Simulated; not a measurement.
**AlGaH (quartet): one geometry, many settings at distance Al1–H3 = 1.935 Å**

Aim: run AlGaH (quartet) at one geometry under a spread of methods and options, and see what each costs and gives.

Computed with an electronic-structure code, Gaussian basis. Level: the settings change from run to run.

32 further runs of the same task are left out: 25 that didn't finish, 7 set aside as unsound or not needed.

### 1 The geometry

The geometry derives from a PBE0/def2-TZVP stationary point (not a proven minimum). One bond is set to the value named and the two fragments are kept rigid. No spin-orbit coupling is included. The filled d shell of Ga may be among the frozen orbitals whatever the setting's name suggests; the logs give the count.

3 atoms, charge 0, spin multiplicity 4.

Atoms are counted from 1 here; the program's logs count them from 0.

Bond lengths: Al1–Ga2 2.344 Å, Al1–H3 1.935 Å. Angles: Ga2–Al1–H3 180.0°.

As a file:

```
Al    0.0000    0.0000    0.1362
Ga    0.0000    0.0000   -2.2074
H     0.0000    0.0000    2.0712
```

### 2 HF/6-31G

Input file in.yaml:

```yaml
crystal:
  periodic: [false, false, false]
  atoms:
    - {symbol: Al, position_ang: [0.000000, 0.000000, 0.136200]}
    - {symbol: Ga, position_ang: [0.000000, 0.000000, -2.207400]}
    - {symbol: H, position_ang: [0.000000, 0.000000, 2.071200]}
basis:
  gaussian: {orbitals: 6-31G}
magnetization: {spin_polarized: false, initial_magnetization: 3}
hamiltonian: {xc: hf}
output: {forces: true, orbitals: {seedname: orbitals}}
```

Run with:

```console
dft run in.yaml --threads 1 --pin off --events-out ev --progress --plain --max-ram 2393MiB
```

The log of the run:

```text
Functional definition: HF
  name "HF"
  cite "Fock, Z. Phys. 61, 126 (1930) doi:10.1007/BF01340294"
  parent pbe
  exchange = exact_x
  correlation = 0
420 factors; integrals over basis functions are off by at most 1.5e-4 eV
mean field evaluation 1: about -58919.9405 eV, gradient 5.2e0 eV
mean field evaluation 2: about -58919.9597 eV, gradient 5.2e0 eV
mean field evaluation 4: about -58920.6031 eV, gradient 1.9e0 eV
mean field evaluation 8: about -58920.7718 eV, gradient 6.3e-1 eV
mean field evaluation 16: about -58920.8018 eV, gradient 6.2e-5 eV
mean field evaluation 32: about -58920.8003 eV, gradient 9.6e-2 eV
mean field -58920.80175195 eV, -2165.2995264302 hartree, gradient 8.8e-6 eV, S^2 3.750000; 0 other end points of the search recorded, 0 dependent functions left out
the calculation of the forces begins
reference -58920.80175195 eV, -2165.2995264302 hartree; 24, 21 occupied and 20, 23 virtual orbitals, 420 factors
Total energy: -58920.80175195 eV, -2165.2995264302 hartree
Atom 0 at     0.000000     0.000000     0.136200 Å, force    -0.000000    -0.000000     2.632517 eV/Å
Atom 1 at     0.000000     0.000000    -2.207400 Å, force     0.000000     0.000000     0.002415 eV/Å
Atom 2 at     0.000000     0.000000     2.071200 Å, force     0.000000     0.000000    -2.634932 eV/Å
Dipole moment:    -0.000000    -0.000000    -0.153158 e Å
```

Wall time 5.5 s (1 thread of Intel Xeon at 2.50GHz, shared host).

### 3 HF/6-31G

in.yaml: that of step 2 with these lines changed.

```diff
@@ -10,2 +10,4 @@
 hamiltonian: {xc: hf}
-output: {forces: true, orbitals: {seedname: orbitals}}
+accuracy: high
+scf: {lower_state_search: off}
+output: {orbitals: {seedname: orbitals}}
```

The command is unchanged.

The log of the run:

```text
Functional definition: HF
  name "HF"
  cite "Fock, Z. Phys. 61, 126 (1930) doi:10.1007/BF01340294"
  parent pbe
  exchange = exact_x
  correlation = 0
these checks for a lower state are left out or cut short: stability, starts, cluster_reference, orbital_swaps, neighbouring_geometries, increment
732 factors; integrals over basis functions are off by at most 1.3e-8 eV
mean field evaluation 1: about -58919.9113 eV, gradient 5.1e0 eV
mean field evaluation 2: about -58919.9534 eV, gradient 5.3e0 eV
mean field evaluation 4: about -58920.6007 eV, gradient 1.9e0 eV
mean field evaluation 8: about -58920.7713 eV, gradient 6.3e-1 eV
mean field evaluation 16: about -58920.8019 eV, gradient 6.6e-5 eV
mean field -58920.80191509 eV, -2165.2995324254 hartree, gradient 2.6e-8 eV, S^2 3.750000; 0 other end points of the search recorded, 0 dependent functions left out
reference -58920.80191509 eV, -2165.2995324254 hartree; 24, 21 occupied and 20, 23 virtual orbitals, 732 factors
Total energy: -58920.80191509 eV, -2165.2995324254 hartree
Checks for a lower state left out: stability, starts, cluster_reference, orbital_swaps, neighbouring_geometries, increment
```

Wall time 4 s (1 thread of Intel Xeon at 2.50GHz, shared host).

### 4 CISD/6-31G

in.yaml: that of step 3 with these lines changed.

```diff
@@ -9,5 +9,3 @@
 magnetization: {spin_polarized: false, initial_magnetization: 3}
-hamiltonian: {xc: hf}
-accuracy: high
-scf: {lower_state_search: off}
-output: {orbitals: {seedname: orbitals}}
+hamiltonian: {pseudopotentials: {relativity: scalar}}
+correlation: {active_space: {ras: {orbitals: [2, 3, 20], electrons: 7, max_holes: 2, max_particles: 2}, fixed_orbitals: true}}
```

The command is unchanged.

The log of the run:

```text
Functional definition: HF
  name "HF"
  cite "Fock, Z. Phys. 61, 126 (1930) doi:10.1007/BF01340294"
  parent pbe
  exchange = exact_x
  correlation = 0
424 factors; integrals over basis functions are off by at most 1.5e-4 eV
mean field evaluation 1: about -59345.1504 eV, gradient 6.0e0 eV
mean field evaluation 2: about -59345.1766 eV, gradient 6.1e0 eV
mean field evaluation 4: about -59345.8020 eV, gradient 1.9e0 eV
mean field evaluation 8: about -59345.9388 eV, gradient 6.1e-1 eV
mean field evaluation 16: about -59345.9669 eV, gradient 6.3e-5 eV
mean field evaluation 32: about -59345.9667 eV, gradient 6.9e-2 eV
mean field -59345.96690722 eV, -2180.9240576992 hartree, gradient 2.8e-6 eV, S^2 3.750000; 2 other end points of the search recorded, 0 dependent functions left out
reference -59345.96690722 eV, -2180.9240576992 hartree; 24, 21 occupied and 20, 23 virtual orbitals, 424 factors
state -59348.07884634 eV, -2181.0016700305 hartree
Total energy: -59348.07884634 eV, -2181.0016700305 hartree
Relativity: scalar
```

It took 7.5 s on 1 thread of Intel Xeon at 2.50GHz, shared host.

From the report: 6,198 determinants.

### 5 CCSD(T) on UHF/6-31G

Input file in.yaml:

```yaml
crystal:
  periodic: [false, false, false]
  atoms:
    - {symbol: Al, position_ang: [0.000000, 0.000000, 0.136200]}
    - {symbol: Ga, position_ang: [0.000000, 0.000000, -2.207400]}
    - {symbol: H, position_ang: [0.000000, 0.000000, 2.071200]}
basis:
  gaussian: {orbitals: 6-31G}
magnetization: {spin_polarized: true, initial_magnetization: 3}
correlation: {method: ccsd_t, electrons: valence}
```

Launched as before.

The log of the run (excerpt; [...] marks lines left out):

```text
Functional definition: HF
  name "HF"
  cite "Fock, Z. Phys. 61, 126 (1930) doi:10.1007/BF01340294"
  parent pbe
[...]
420 factors; integrals over basis functions are off by at most 1.5e-4 eV
[...]
mean field -58920.89385616 eV, -2165.3029111977 hartree, gradient 1.4e-6 eV, S^2 3.774920; 11 other end points of the search recorded, 0 dependent functions left out
determinant -58920.89385616 eV, -2165.3029111977 hartree, with singles and doubles -58927.13583014 eV, -2165.5322995103 hartree
determinant -58918.88377963 eV, -2165.2290422477 hartree, with singles and doubles -58924.71205439 eV, -2165.4432273945 hartree
determinant -58918.40319502 eV, -2165.2113810891 hartree, with singles and doubles -58924.51868434 eV, -2165.4361211762 hartree
determinant -58917.89496051 eV, -2165.1927038154 hartree, with singles and doubles -58924.44848308 eV, -2165.4335413274 hartree
14 core orbitals not correlated: weight in the atoms' cores, before any rotation towards them, 1.000 or more for the frozen orbitals, at most 0.000 for the correlated occupied ones
reference -58920.89385616 eV, -2165.3029111977 hartree; 10, 7 occupied and 20, 23 virtual orbitals, 420 factors
second order -6.02445921 eV of doubles, -0.00000000 eV of singles
cycle   1  -6.23960514 eV  change    2.4e-3 eV  update   2.1e-3
[...]
cycle   8  -6.24110566 eV  change    4.8e-6 eV  update   8.9e-6
perturbative correction -0.12075827 eV, -0.0044377847 hartree
Total energy: -58927.25572010 eV, -2165.5367053850 hartree
```

Run time: 26 s. Hardware: 1 thread of Intel Xeon at 2.50GHz, shared host.

From the report: ⟨S²⟩ of the determinant 3.775 (pure quartet: 3.75); correlation -6.3619 eV; T1 0.021; largest double amplitude 0.09.

### 6 CCSD on UHF/6-31G

in.yaml: that of step 5 with these lines changed.

```diff
@@ -9,2 +9,3 @@
 magnetization: {spin_polarized: true, initial_magnetization: 3}
-correlation: {method: ccsd_t, electrons: valence}
+correlation: {method: ccsd, electrons: valence}
+output: {forces: true}
```

Same command.

The log of the run (excerpt; [...] marks lines left out):

```text
Functional definition: HF
  name "HF"
  cite "Fock, Z. Phys. 61, 126 (1930) doi:10.1007/BF01340294"
  parent pbe
[...]
420 factors; integrals over basis functions are off by at most 1.5e-4 eV
[...]
mean field -58920.89385616 eV, -2165.3029111977 hartree, gradient 1.4e-6 eV, S^2 3.774920; 11 other end points of the search recorded, 0 dependent functions left out
determinant -58920.89385616 eV, -2165.3029111977 hartree, with singles and doubles -58927.13583014 eV, -2165.5322995103 hartree
determinant -58918.88377963 eV, -2165.2290422477 hartree, with singles and doubles -58924.71205439 eV, -2165.4432273945 hartree
determinant -58918.40319502 eV, -2165.2113810891 hartree, with singles and doubles -58924.51868434 eV, -2165.4361211762 hartree
determinant -58917.89496051 eV, -2165.1927038154 hartree, with singles and doubles -58924.44848308 eV, -2165.4335413274 hartree
14 core orbitals not correlated: weight in the atoms' cores, before any rotation towards them, 1.000 or more for the frozen orbitals, at most 0.000 for the correlated occupied ones
reference -58920.89385616 eV, -2165.3029111977 hartree; 10, 7 occupied and 20, 23 virtual orbitals, 420 factors
second order -6.02445921 eV of doubles, -0.00000000 eV of singles
cycle   1  -6.23960521 eV  change    2.4e-3 eV  update   2.1e-3
[...]
cycle  12  -6.24110048 eV  change    1.8e-7 eV  update   1.8e-7
[...]
Total energy: -58927.13495664 eV, -2165.5322674099 hartree
Atom 0 at     0.000000     0.000000     0.136200 Å, force    -0.000000    -0.000000     2.616751 eV/Å
Atom 1 at     0.000000     0.000000    -2.207400 Å, force     0.000000     0.000000    -0.699134 eV/Å
Atom 2 at     0.000000     0.000000     2.071200 Å, force     0.000000     0.000000    -1.917617 eV/Å
Dipole moment:    -0.000000    -0.000000    -0.232051 e Å
```

It took 37 s on 1 thread of Intel Xeon at 2.50GHz, shared host.

From the report: ⟨S²⟩ of the determinant 3.775 (pure quartet: 3.75); correlation -6.2411 eV; T1 0.021; largest double amplitude 0.09.

### 7 MP2 on ROHF/STO-3G

Input file in.yaml:

```yaml
crystal:
  periodic: [false, false, false]
  atoms:
    - {symbol: Al, position_ang: [0.000000, 0.000000, 0.136200]}
    - {symbol: Ga, position_ang: [0.000000, 0.000000, -2.207400]}
    - {symbol: H, position_ang: [0.000000, 0.000000, 2.071200]}
basis:
  gaussian: {orbitals: STO-3G}
magnetization: {spin_polarized: false, initial_magnetization: 3}
correlation: {method: mp2, electrons: outside_noble_gas}
output: {forces: true}
```

The command is unchanged.

The log of the run (excerpt; [...] marks lines left out):

```text
Functional definition: HF
  name "HF"
  cite "Fock, Z. Phys. 61, 126 (1930) doi:10.1007/BF01340294"
  parent pbe
[...]
275 factors; integrals over basis functions are off by at most 1.4e-4 eV
[...]
mean field -58246.12341105 eV, -2140.5055547155 hartree, gradient 2.9e-6 eV, S^2 3.750000; 15 other end points of the search recorded, 0 dependent functions left out
[...]
19 core orbitals not correlated: weight in the atoms' cores, before any rotation towards them, 0.005 or more for the frozen orbitals, at most 0.006 for the correlated occupied ones
reference -58246.12341105 eV, -2140.5055547155 hartree; 5, 2 occupied and 4, 7 virtual orbitals, 275 factors
second order -0.75558086 eV of doubles, -0.02363270 eV of singles
[...]
Total energy: -58246.90262461 eV, -2140.5341902856 hartree
Atom 0 at     0.000000     0.000000     0.136200 Å, force    -0.000028     0.000013     5.065721 eV/Å
Atom 1 at     0.000000     0.000000    -2.207400 Å, force     0.000024    -0.000012    -0.249140 eV/Å
Atom 2 at     0.000000     0.000000     2.071200 Å, force     0.000004    -0.000001    -4.816581 eV/Å
Dipole moment:     0.000005    -0.000002     1.191707 e Å
```

It took 29 s on 1 thread of Intel Xeon at 2.50GHz, shared host.

### 8 CASCI(5,6)/6-31G

in.yaml: that of step 7 with these lines changed.

```diff
@@ -7,5 +7,6 @@
 basis:
-  gaussian: {orbitals: STO-3G}
+  gaussian: {orbitals: 6-31G}
 magnetization: {spin_polarized: false, initial_magnetization: 3}
-correlation: {method: mp2, electrons: outside_noble_gas}
-output: {forces: true}
+correlation: {active_space: {window: {electrons: 5, orbitals: 6}, fixed_orbitals: true}}
+accuracy: high
+scf: {lower_state_search: light}
```

The command is unchanged.

The log of the run:

```text
Functional definition: HF
  name "HF"
  cite "Fock, Z. Phys. 61, 126 (1930) doi:10.1007/BF01340294"
  parent pbe
  exchange = exact_x
  correlation = 0
732 factors; integrals over basis functions are off by at most 1.3e-8 eV
mean field evaluation 1: about -58919.9113 eV, gradient 5.1e0 eV
mean field evaluation 2: about -58919.9534 eV, gradient 5.3e0 eV
mean field evaluation 4: about -58920.6007 eV, gradient 1.9e0 eV
mean field evaluation 8: about -58920.7713 eV, gradient 6.3e-1 eV
mean field evaluation 16: about -58920.8019 eV, gradient 6.6e-5 eV
mean field evaluation 32: about -58920.7838 eV, gradient 3.2e-1 eV
mean field -58920.80191509 eV, -2165.2995324254 hartree, gradient 2.6e-8 eV, S^2 3.750000; 4 other end points of the search recorded, 0 dependent functions left out
reference -58920.80191509 eV, -2165.2995324254 hartree; 24, 21 occupied and 20, 23 virtual orbitals, 732 factors
state -58921.00431065 eV, -2165.3069703251 hartree
Total energy: -58921.00431065 eV, -2165.3069703251 hartree
```

It took 8.6 s on 1 thread of Intel Xeon at 2.50GHz, shared host.

From the report: 24 determinants; active occupations 1.99, 1.01, 0.98, 0.98, 0.02, 0.02.

### 9 CISD/6-31G

in.yaml: that of step 8 with these lines changed.

```diff
@@ -9,4 +9,3 @@
 magnetization: {spin_polarized: false, initial_magnetization: 3}
-correlation: {active_space: {window: {electrons: 5, orbitals: 6}, fixed_orbitals: true}}
+correlation: {active_space: {ras: {orbitals: [2, 3, 20], electrons: 7, max_holes: 2, max_particles: 2}, fixed_orbitals: true}}
 accuracy: high
-scf: {lower_state_search: light}
```

The command is unchanged.

The log of the run:

```text
Functional definition: HF
  name "HF"
  cite "Fock, Z. Phys. 61, 126 (1930) doi:10.1007/BF01340294"
  parent pbe
  exchange = exact_x
  correlation = 0
732 factors; integrals over basis functions are off by at most 1.3e-8 eV
mean field evaluation 1: about -58919.9113 eV, gradient 5.1e0 eV
mean field evaluation 2: about -58919.9534 eV, gradient 5.3e0 eV
mean field evaluation 4: about -58920.6007 eV, gradient 1.9e0 eV
mean field evaluation 8: about -58920.7713 eV, gradient 6.3e-1 eV
mean field evaluation 16: about -58920.8019 eV, gradient 6.6e-5 eV
mean field evaluation 32: about -58920.7838 eV, gradient 3.2e-1 eV
mean field -58920.80191509 eV, -2165.2995324254 hartree, gradient 2.6e-8 eV, S^2 3.750000; 4 other end points of the search recorded, 0 dependent functions left out
reference -58920.80191509 eV, -2165.2995324254 hartree; 24, 21 occupied and 20, 23 virtual orbitals, 732 factors
state -58922.88642679 eV, -2165.3761368176 hartree
Total energy: -58922.88642679 eV, -2165.3761368176 hartree
```

It took 13 s on 1 thread of Intel Xeon at 2.50GHz, shared host.

From the report: 6,198 determinants.

### 10 NEVPT2(3,4)/6-31G

in.yaml: that of step 9 with these lines changed.

```diff
@@ -9,3 +9,3 @@
 magnetization: {spin_polarized: false, initial_magnetization: 3}
-correlation: {active_space: {ras: {orbitals: [2, 3, 20], electrons: 7, max_holes: 2, max_particles: 2}, fixed_orbitals: true}}
-accuracy: high
+correlation: {method: sc_nevpt2, electrons: valence, active_space: {window: {electrons: 3, orbitals: 4}}}
+scf: {lower_state_search: full}
```

Same command.

The log of the run (excerpt; [...] marks lines left out):

```text
Functional definition: HF
  name "HF"
  cite "Fock, Z. Phys. 61, 126 (1930) doi:10.1007/BF01340294"
  parent pbe
[...]
420 factors; integrals over basis functions are off by at most 1.5e-4 eV
[...]
mean field -58920.80175195 eV, -2165.2995264302 hartree, gradient 1.4e-6 eV, S^2 3.750000; 9 other end points of the search recorded, 0 dependent functions left out
reference -58920.80175195 eV, -2165.2995264302 hartree; 24, 21 occupied and 20, 23 virtual orbitals, 420 factors
state -58920.80175195 eV, -2165.2995264302 hartree
state -58920.80175195 eV, -2165.2995264302 hartree; corrected -58926.94179033 eV, -2165.5251686790 hartree
WARN: 1 active orbitals are nearly empty or full. The corrections depend on them more than the energy does, and are more stable in an active space without them
Total energy: -58926.94179033 eV, -2165.5251686790 hartree
```

It took 18 s on 1 thread of Intel Xeon at 2.50GHz, shared host.

From the report: 2 determinants; active occupations 1.00, 1.00, 1.00, 0.00. The report marks this result as in doubt.

### 11 All runs side by side

Where basis and cores are those of an earlier FCI/6-31G run (-58923.0742 eV), and the state is the same kind, the miss against it is given. † marks a result that the program doubts.

```tsv
level	correlated	functions	energy (eV)	from FCI (meV)	time
HF/6-31G		44	-58920.8018	2272.5	5.5 s
HF/6-31G		44	-58920.8019	2272.3	4 s
CISD/6-31G (relativity set)	outside noble gas	44	-59348.0788		7.5 s
CCSD(T) on UHF/6-31G	valence	44	-58927.2557		26 s
CCSD on UHF/6-31G	valence	44	-58927.1350		37 s
MP2 on ROHF/STO-3G	outside noble gas	28	-58246.9026		29 s
CASCI(5,6)/6-31G		44	-58921.0043	2069.9	8.6 s
CISD/6-31G	outside noble gas	44	-58922.8864	187.8	13 s
NEVPT2(3,4)/6-31G †	valence	44	-58926.9418		18 s
```

### 12 What came out

| quantity | value |
| --- | --- |
| runs | 9 |
| quickest | HF/6-31G, 4 s |
| slowest | CCSD on UHF/6-31G, 37 s |

What this shows: Total energies in different bases, with other cores or another treatment of relativity can't be set against each other. CCSD on UHF/6-31G took 9 times as long as HF/6-31G; the jobs differ in more than the method. Hartree-Fock, CASSCF and CASCI lack dynamic correlation by design.
